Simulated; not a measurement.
# MnMoN3: a trial structure relaxed, part 3 of 4

The task: take a trial cell of MnMoN3 to zero force and stress.

DFT PBE, scalar-relativistic, plane waves, PAW. Earlier steps stand in the parts before.

## (4) Full relaxation

The end of the coarse run is made exact in the group found at a tolerance of 0.06 Å and reduced to its primitive cell.

The input, input.yaml:

```yaml
crystal:
  lattice:
    - [3.6531671355, 0.0, 0.0]
    - [0.0, 3.6531671355, 0.0]
    - [0.0, 0.0, 3.6531671355]
  atoms:
    - { symbol: Mn, position: [0.5, 0.5, 0.5], spin: -1.44 }
    - { symbol: Mo, position: [0.0, 0.0, 0.0], spin: -1.65 }
    - { symbol: "N", position: [0.0, 0.5, 0.5], spin: 0.2 }
    - { symbol: "N", position: [0.5, 0.5, 0.0], spin: 0.2 }
    - { symbol: "N", position: [0.5, 0.0, 0.5], spin: 0.2 }
basis:
  ecutwfc: 420
kpoints:
  mp_grid: { grid: [10, 10, 10] }
hamiltonian:
  xc: pbe
scf:
  occupations: { method: gaussian, width: 0.1 }
output:
  forces: true
  stress: true
  eigenvalues: true
  populations: true
  write_density: true
  write_potential: true
  elf: true
  volumetric_format: npy
magnetization:
  spin_polarized: true
relax:
  adjacent_minimum: "off"
  f_tol: 0.01
  max_steps: 80
  cell: { stress_tol: 0.05 }
```

Run with:

```sh
dft run input.yaml --threads 1 --pin off --max-ram 2560MiB --backend cpu --events-out ev --progress --plain --runs-dir out
```

Output:

```text
Warning: RAYON_NUM_THREADS=1 ignored (pool sized by the plan → 1); use --threads N
Engine: dft, aarch64-unknown-linux-gnu
Pseudopotentials: kind: paw
Pseudopotential: Mn, paw, valence charge 15, recommended cutoff 420 eV (normal), Mn.paw
Pseudopotential: Mo, paw, valence charge 14, recommended cutoff 420 eV (normal), Mo.paw
Pseudopotential: N, paw, valence charge 5, recommended cutoff 420 eV (normal), N.paw
Functional definition: PBE
  parameter kappa = 0.804
  parameter beta = 0.06672455060314922
  exchange = pbe_x(kappa = kappa, mu = beta*pi^2/3)
  correlation = pbe_c(beta = beta)
Crystal: 5 atoms, lattice volume = 48.754 Å³
Basis set: ecut = 420 eV, 949 PW (Γ), exchange–correlation on 50×50×50 points (8 copies of the dense FFT grid, shifted against one another)
Bands: 29, of which v1, the nominal top of the filled ones, is band 22 counted from 1 (21 counted from 0)
Symmetry: 48 space group operations
Space group: Pm-3m (ITA 221), of the structure as read, at distance tolerance 3.7e-5 Å
Magnetic group: BNS 221.92 (UNI 1594), of the structure as read, at distance tolerance 3.7e-5 Å
k-points: 56 of 1000
Non-local potential: Mn, projectors of the file, l = 0: 3, l = 1: 2, l = 2: 3, l = 3: 1
Non-local potential: Mo, projectors of the file, l = 0: 3, l = 1: 2, l = 2: 2, l = 3: 1
Non-local potential: N, projectors of the file, l = 0: 2, l = 1: 2, l = 2: 1
PAW form: soft (Blöchl's): semilocal exchange-correlation on the pseudo side does not see the compensation charge
PAW one-centre angular grid: Mn, 590 points (default); XC on 64 Gauss nodes
PAW one-centre angular grid: Mo, 590 points (default); XC on 64 Gauss nodes
PAW one-centre angular grid: N, 110 points (default); XC on 64 Gauss nodes
Initial density: superposition of atomic densities (chi_scale 0.1, normalization cell, long waves kept (reshape's long-wave potential 0.00 eV rms))
Starting moments: Σ|m| = 3.69 μB on 5 of 5 sites
Initial wavefunctions: pseudopotential atomic-orbital guess
Functional: x = pbe(κ = 0.804, μ = 0.2195149727645171), c = pbe(β = 0.06672455060314922)
SCF iter   1: F=—  HF=-9989.882071 eV  |F-HF|=—  |Δ(HF+E_count)|=         —  Δρ=5.91e-2 (↑4.20e-2 ↓5.91e-2)  dr2=9.03e0  dr2_m=9.40e-2  M=-2.272 μB ∫|m|=3.016 μB  β_m=0.30  ethr=3.10e-3  ⟨swp⟩=5.1  Hψ=11384  notcnv=0
Mixer restart at iter 1: flushing history
preconditioner: auto → Kerker (q_TF=auto, 2.682 Å⁻¹)  [metal: Δε(μ)=0.017 eV  Ē_g=8.773 eV  σ=0.100 eV  W_gap=0.09  n_scr=18 (ndim 8)  ℏωp=28.1 eV  f_vac=0.000  D(μ)=3.59/eV (n_scr^D=32)]
spin=Collinear: Kerker preconditioning applied to the charge; magnetization (m = ρ↑ − ρ↓) channel mixes plain (no charge-response kernel on spin).
SCF iter   2: F=—  HF=-9996.858508 eV  |F-HF|=—  |Δ(HF+E_count)|=    6.98e0  Δρ=4.22e-2 (↑3.44e-2 ↓4.22e-2)  dr2=6.05e0  dr2_m=4.50e-2  M=-2.226 μB ∫|m|=3.069 μB  β_m=0.65  ethr=3.10e-3  ⟨swp⟩=2.4  Hψ=6021  notcnv=0  defer=131
SCF iter   3: F=—  HF=-10002.441240 eV  |F-HF|=—  |Δ(HF+E_count)|=    5.58e0  Δρ=2.03e-2 (↑1.60e-2 ↓2.03e-2)  dr2=1.31e0  dr2_m=9.04e-3  M=-2.260 μB ∫|m|=3.173 μB  β_m=0.66  ethr=3.10e-3  ⟨swp⟩=3.7  Hψ=8110  notcnv=0  defer=137
SCF iter   4: F=—  HF=-10001.058687 eV  |F-HF|=—  |Δ(HF+E_count)|=    1.38e0  Δρ=2.71e-2 (↑1.99e-2 ↓2.71e-2)  dr2=1.16e0  dr2_m=9.25e-3  M=-2.260 μB ∫|m|=3.238 μB  β_m=0.79  ethr=2.97e-3  ⟨swp⟩=2.9  Hψ=6098  notcnv=0  defer=118
SCF iter   5: F=—  HF=-10002.158322 eV  |F-HF|=—  |Δ(HF+E_count)|=    1.10e0  Δρ=1.09e-2 (↑8.49e-3 ↓1.09e-2)  dr2=1.73e-1  dr2_m=1.67e-3  M=-2.291 μB ∫|m|=3.252 μB  β_m=0.90  ethr=2.64e-3  ⟨swp⟩=2.1  Hψ=5103  notcnv=0  defer=109
SCF iter   6: F=—  HF=-10002.422124 eV  |F-HF|=—  |Δ(HF+E_count)|=         —  Δρ=8.29e-3 (↑6.77e-3 ↓8.29e-3)  dr2=1.36e-2  dr2_m=2.30e-2  M=-2.476 μB ∫|m|=3.601 μB  β_m=0.90  ethr=3.93e-4  ⟨swp⟩=2.4  Hψ=5879  notcnv=0  defer=115
Mixer restart at iter 6: flushing history
SCF iter   7: F=—  HF=-10002.436262 eV  |F-HF|=—  |Δ(HF+E_count)|=   1.41e-2  Δρ=4.71e-3 (↑3.10e-3 ↓4.71e-3)  dr2=5.31e-3  dr2_m=6.26e-3  M=-2.536 μB ∫|m|=3.758 μB  β_m=0.95  ethr=3.08e-5  ⟨swp⟩=2.1  Hψ=5963  notcnv=0  defer=113
SCF iter   8: F=—  HF=-10002.435463 eV  |F-HF|=—  |Δ(HF+E_count)|=   7.99e-4  Δρ=2.81e-3 (↑1.87e-3 ↓2.81e-3)  dr2=6.89e-3  dr2_m=4.34e-4  M=-2.566 μB ∫|m|=3.858 μB  β_m=0.74  ethr=1.21e-5  ⟨swp⟩=2.3  Hψ=6322  notcnv=0  defer=115
SCF iter   9: F=—  HF=-10002.433816 eV  |F-HF|=—  |Δ(HF+E_count)|=   1.65e-3  Δρ=9.03e-4 (↑7.20e-4 ↓9.03e-4)  dr2=1.31e-3  dr2_m=4.01e-5  M=-2.582 μB ∫|m|=3.890 μB  β_m=0.79  ethr=1.21e-5  ⟨swp⟩=2.0  Hψ=6196  notcnv=0  defer=118
SCF iter  10: F=—  HF=-10002.434820 eV  |F-HF|=—  |Δ(HF+E_count)|=   1.00e-3  Δρ=6.27e-4 (↑5.27e-4 ↓6.27e-4)  dr2=8.08e-4  dr2_m=2.89e-5  M=-2.582 μB ∫|m|=3.889 μB  β_m=0.89  ethr=2.97e-6  ⟨swp⟩=2.3  Hψ=4821  notcnv=0  defer=116
SCF iter  11: F=—  HF=-10002.434943 eV  |F-HF|=—  |Δ(HF+E_count)|=   1.23e-4  Δρ=2.29e-4 (↑1.32e-4 ↓2.29e-4)  dr2=9.42e-6  dr2_m=1.19e-5  M=-2.585 μB ∫|m|=3.901 μB  β_m=0.95  ethr=1.84e-6  ⟨swp⟩=2.1  Hψ=4589  notcnv=0  defer=115
SCF iter  12: F=—  HF=-10002.434153 eV  |F-HF|=—  |Δ(HF+E_count)|=   7.90e-4  Δρ=6.01e-5 (↑6.01e-5 ↓3.06e-5)  dr2=5.24e-6  dr2_m=2.69e-7  M=-2.585 μB ∫|m|=3.904 μB  β_m=0.97  ethr=2.14e-8  ⟨swp⟩=2.8  Hψ=5961  notcnv=0  defer=114
SCF iter  13: F=—  HF=-10002.434154 eV  |F-HF|=—  |Δ(HF+E_count)|=   5.96e-7  Δρ=1.62e-5 (↑1.62e-5 ↓9.68e-6)  dr2=2.07e-7  dr2_m=4.10e-8  M=-2.585 μB ∫|m|=3.906 μB  β_m=0.98  ethr=1.19e-8  ⟨swp⟩=1.7  Hψ=4180  notcnv=0  defer=114
SCF iter  14: F=—  HF=-10002.434154 eV  |F-HF|=—  |Δ(HF+E_count)|=   2.10e-8  Δρ=7.71e-6 (↑4.21e-6 ↓7.71e-6)  dr2=5.71e-8  dr2_m=1.80e-9  M=-2.585 μB ∫|m|=3.906 μB  β_m=0.99  ethr=4.71e-10  ⟨swp⟩=2.2  Hψ=5535  notcnv=0  defer=114
SCF iter  15: F=—  HF=-10002.434154 eV  |F-HF|=—  |Δ(HF+E_count)|=   2.10e-8  Δρ=8.47e-6 (↑7.52e-6 ↓8.47e-6)  dr2=1.23e-7  dr2_m=3.59e-10  M=-2.585 μB ∫|m|=3.906 μB  β_m=1.00  ethr=1.30e-10  ⟨swp⟩=2.0  Hψ=4399  notcnv=0  defer=114
SCF iter  16: F=-10002.434154 eV  HF=-10002.434154 eV  |F-HF|=1.55e-9  |Δ(HF+E_count)|=   9.15e-9  Δρ=7.78e-7 (↑5.60e-7 ↓7.78e-7)  dr2=1.74e-9  dr2_m=1.14e-11  M=-2.585 μB ∫|m|=3.906 μB  ethr=1.30e-10  ⟨swp⟩=9.6  Hψ=19289  notcnv=0
SCF 1 converged in 16 iterations: F = -10002.434154 eV  dr2 = 1.74e-9
relax step   1: F+E_penalty+E_count = -10002.43415371 eV  Δ(F+E_penalty+E_count) = +0.000e0 eV  max|allowed force component| = 7.030e-28 eV/Å  Δτ_max = 0.0000 Å  P = -0.724 GPa  Ω = 48.754 Å³  (16 SCF iters, dr2 threshold 1.00e-7 eV, accepted)
[... 16 lines left out ...]
relax step   2: F+E_penalty+E_count = -10002.43479026 eV  Δ(F+E_penalty+E_count) = -6.365e-4 eV  max|allowed force component| = 3.629e-30 eV/Å  Δτ_max = 0.0000 Å  P = -0.258 GPa  Ω = 48.657 Å³  energy of the carried Pulay correction = +3.401e-4 eV  (9 SCF iters, dr2 threshold 5.00e-7 eV, accepted)
[... 13 lines left out ...]
relax step   3: F+E_penalty+E_count = -10002.43502057 eV  Δ(F+E_penalty+E_count) = -2.303e-4 eV  max|allowed force component| = 1.444e-29 eV/Å  Δτ_max = 0.0000 Å  P = +0.002 GPa  Ω = 48.604 Å³  energy of the carried Pulay correction = +5.278e-4 eV  (9 SCF iters, dr2 threshold 1.66e-7 eV, accepted)
[... 13 lines left out ...]
relax step   4: F+E_penalty+E_count = -10002.43439720 eV  Δ(F+E_penalty+E_count) = +6.234e-4 eV  max|allowed force component| = 2.130e-30 eV/Å  Δτ_max = 0.0000 Å  P = -0.016 GPa  Ω = 48.604 Å³  stress off target by 1.64e-2 GPa  SCF on the basis re-selected at this cell (its energy is not comparable with the rows above)  (9 SCF iters)
basis re-selected at this cell: Δ(F+E_penalty+E_count) = +6.234e-4 eV, ΔP = -0.018 GPa vs the last step (what re-selecting the basis moved, of the pressure what is left beyond the Pulay correction that the steps carried, after the strain that the cell walked since its last selection, with what the two solves' SCF thresholds leave and, on support functions, any second-order correction that the steps lacked; it is no measure of the basis error at this ecutwfc). This SCF's stress stands 1.64e-2 GPa from its target on what of the cell is left free (relax.cell.stress_tol is 5.00e-2 GPa) and its largest allowed force component is 2.13e-30 eV/Å (relax.f_tol is 1.00e-2 eV/Å): within both
SCF converged after 9 iterations
Magnetization: -2.5693 μB (20.7153 up, 23.2847 down)
Absolute magnetization: 3.8717 μB (∫|ρ↑−ρ↓|, with the PAW one-centre terms)
Spin contamination: 0.2225 ħ² per cell (⟨S²⟩ above its minimum at these occupations)
Per-site moments (μB) at R_I (Å): [(-1.3082720333517504, 0.752691850083839), (-1.3818890212013266, 1.0644670226762616), (0.18331229534451796, 0.752691850083839), (0.18331229534451804, 0.752691850083839), (0.18331229534451807, 0.752691850083839)]
Free energy (F): -10002.434397 eV
Harris-Foulkes:  -10002.434397 eV  (|F-HF|=2.55e-11)
Internal energy: -10002.420351 eV  (E = F + TS)
E sigma→0 (E₀):  -10002.427374 eV
Entropy (-TS):   -0.014046 eV (-2.809 meV/atom)
Fermi energy:    15.600876 eV
--- Per-component energies (eV) ---
  E_band       = -280.959902
  E_kinetic    = 1128.288690
  E_local      = -3392.122161  (includes V_loc(G=0)·N_el)
  E_nonlocal   = 515.448997
  E_hartree    = 1275.928101
  E_xc         = -475.713512
  E_vxc        = -601.497796  (∫ρ·V_xc dr)
  E_paw        = -4873.108204  (= ΣΔE_a)
  E_vpaw       = -482.934329  (= ΣTr[D̂ρ^β])
  E_aug_tail   = 0.000294  (compensation charges beyond the density's cutoff)
  E_ewald      = -4181.142557
  E_smearing   = -0.014046  (= −TS)
  E_closure    = -0.000000  (closes the sum)
  Σ components = -10002.434397   (vs F -10002.434397, Δ=0.00e0)
--- Forces (eV/Å), atoms counted from 1 ---
  atom   1  Mn     0.00000000     0.00000000     0.00000000
  atom   2  Mo    -0.00000000    -0.00000000    -0.00000000
  atom   3  N      0.00000000     0.00000000     0.00000000
  atom   4  N     -0.00000000     0.00000000    -0.00000000
  atom   5  N      0.00000000    -0.00000000    -0.00000000
  max |Σ_I F_I| component: 3.29e-30 eV/Å
--- Stress (GPa, compression-positive) ---
       -0.016352      -0.000000       0.000000
       -0.000000      -0.016352       0.000000
        0.000000       0.000000      -0.016352
  P = ⅓ Tr σ = -0.0164 GPa (-0.164 kbar)
--- Band table (eV; the first three rows and the last of 112) ---
  k-point 0 ↑: bands = ["-63.9609", "-45.8955", "-32.7751", "-32.7751", "-32.7751", "-19.8184", "-19.8184", "-19.8184", "-1.7574", "1.3235", "1.3235", "10.2396", "10.2396", "10.2396", "13.7334", "13.7334", "13.7334", "14.0777", "14.0777", "14.0777", "14.7143", "14.7143", "15.2242", "15.2242", "15.2242", "16.4250", "16.4250", "16.4250", "17.3823"]
[... 3 lines left out ...]
--- Relaxed structure (3 steps of the walk, 3 accepted, 1 SCFs on fresh bases) ---
  F+E_penalty+E_count = -10002.43439720 eV   max|allowed force component| = 2.130e-30 eV/Å   (the final SCF, on the basis selected at the relaxed cell)
  cell:  # Å, volume = 48.6037 Å³
    - [3.6494150307095223, -1.6049416203226965e-35, 0.0]
    - [-8.024708101613482e-36, 3.6494150307095223, -8.024708101613482e-36]
    - [-1.6049416203226965e-35, -8.024708101613482e-36, 3.6494150307095223]
  atoms:
    - { symbol: Mn, position: [0.5, 0.5, 0.5] }
    - { symbol: Mo, position: [4.393288236570388e-35, -2.635972942046746e-36, -4.393288236739964e-36] }
    - { symbol: N, position: [-6.150603531403824e-35, 0.5, 0.5] }
    - { symbol: N, position: [0.5, 0.5, 1.3185750601651086e-47] }
    - { symbol: N, position: [0.5, 1.0543891768182238e-35, 0.5] }
--- Löwdin populations: 5 sites ---
  site symbol       q [e]    m [muB]
     0     Mn     14.0965    -1.5032
     1     Mo     12.9990    -1.7583
     2      N      5.5875     0.2359
     3      N      5.5875     0.2359
     4      N      5.5875     0.2359
  spilling = 0.003226 (of n_electrons = 44.000000)
```

It took 61 s on 1 thread of Arm Neoverse V1, shared host; peak memory 0.43 GiB.

The steps of the relaxation:

```
step  E - E(step 1) (eV/cell)  largest force component (eV/Å)  pressure (GPa)  volume (Å³)
   1                   0.0000                          0.0000           -0.72        48.75
   2                  -0.0006                          0.0000           -0.26        48.66
   3                  -0.0009                          0.0000            0.00        48.60
   4                  -0.0002                          0.0000           -0.02        48.60
```

Step 1 is the start. Step 4 repeats the geometry before it on a plane-wave basis chosen anew for that cell, so its energy need not be comparable with the rows above.

|  | before | after | change |
| --- | --- | --- | --- |
| a (Å) | 3.653 | 3.649 | -0.1 % |
| b (Å) | 3.653 | 3.649 | -0.1 % |
| c (Å) | 3.653 | 3.649 | -0.1 % |
| volume (Å³/atom) | 9.75 | 9.72 | -0.3 % |
| shortest distance (Å) | 1.827 | 1.825 | -0.1 % |
| space group (0.01 Å) | Pm-3m | Pm-3m | same |

The run keeps the 48 symmetry operations of the start, so it could not have lowered the symmetry.

Per atom:

```csv
atom,moment in the atom's sphere (μB),Löwdin electrons
Mn1,-1.31,14.10
Mo2,-1.38,13.00
N3,0.18,5.59
N4,0.18,5.59
N5,0.18,5.59
```

Density in a lattice plane of the grid's cell (edges 3.65 and 3.65 Å, at 0.500 of the third edge), which holds Mn and N.

Ten even steps from '0' (0.10 e/Å³) to '9' (24.05 e/Å³):
```
000000000011111000000000
000000000001110000000000
000000000000000000000000
000000000000000000000000
000000000000000000000000
000000000000000000000000
000000000011211000000000
110000000134543100000001
111000001257875210000011
111100001368986310000111
111000001257875210000011
110000000134543100000001
000000000011211000000000
000000000000000000000000
000000000000000000000000
000000000000000000000000
000000000000000000000000
000000000001110000000000
000000000011111000000000
000000000011111000000000
```
Columns run along the first of these edges and rows up along the second, over one cell in 24 and 20 even steps from the bottom left corner. Atoms in the plane (fractional): Mn at (0.50, 0.50), N at (1.00, 0.50), N at (0.50, 0.00).

ELF in the same plane.

Ten even steps from '0' (0.08) to '9' (0.88):
```
000013678864346887631000
000002478887778887420000
100001357899999875310000
332100124667776642100123
665321111223332211112356
887652100122222100125678
888874211345554311247888
568986212577877521268986
146896323689998632369864
026897324689998642379862
146896323689998632369864
568986212577877521268986
888874211345554311247888
887652100122222100125678
665321111223332211112356
332100124667776642100123
100001357899999875310000
000002478887778887420000
000013678864346887631000
000013688741014788631000
```
Columns run along the first of these edges and rows up along the second, over one cell in 24 and 20 even steps from the bottom left corner. Atoms in the plane (fractional): Mn at (0.50, 0.50), N at (1.00, 0.50), N at (0.50, 0.00).

Both are smooth fields of the valence electrons: close to the nuclei they are not physical.

Spin density (up less down) in a lattice plane of the grid's cell (edges 3.65 and 3.65 Å, at 0.500 of the third edge), which holds Mn and N.

Ten even steps from '0' (-2.84 e/Å³) to '9' (0.23 e/Å³):
```
999999999999999999999999
999999999999999999999999
999999999999999999999999
999999999999999999999999
999999999999999999999999
999999999889998899999999
999999998878887889999999
999999988765556788999999
999999998742124789999999
999999998731013789999999
999999998742124789999999
999999988765556788999999
999999998878887889999999
999999999889998899999999
999999999999999999999999
999999999999999999999999
999999999999999999999999
999999999999999999999999
999999999999999999999999
999999999999999999999999
```
Columns run along the first of these edges and rows up along the second, over one cell in 24 and 20 even steps from the bottom left corner. Atoms in the plane (fractional): Mn at (0.50, 0.50), N at (1.00, 0.50), N at (0.50, 0.00).

Maxima of ELF outside the ion cores: 0.87 on the N–Mn line, 0.6 Å from N; 0.80 in the shell around N, 0.7 Å from N.

(Part 3 of 4 ends here.)
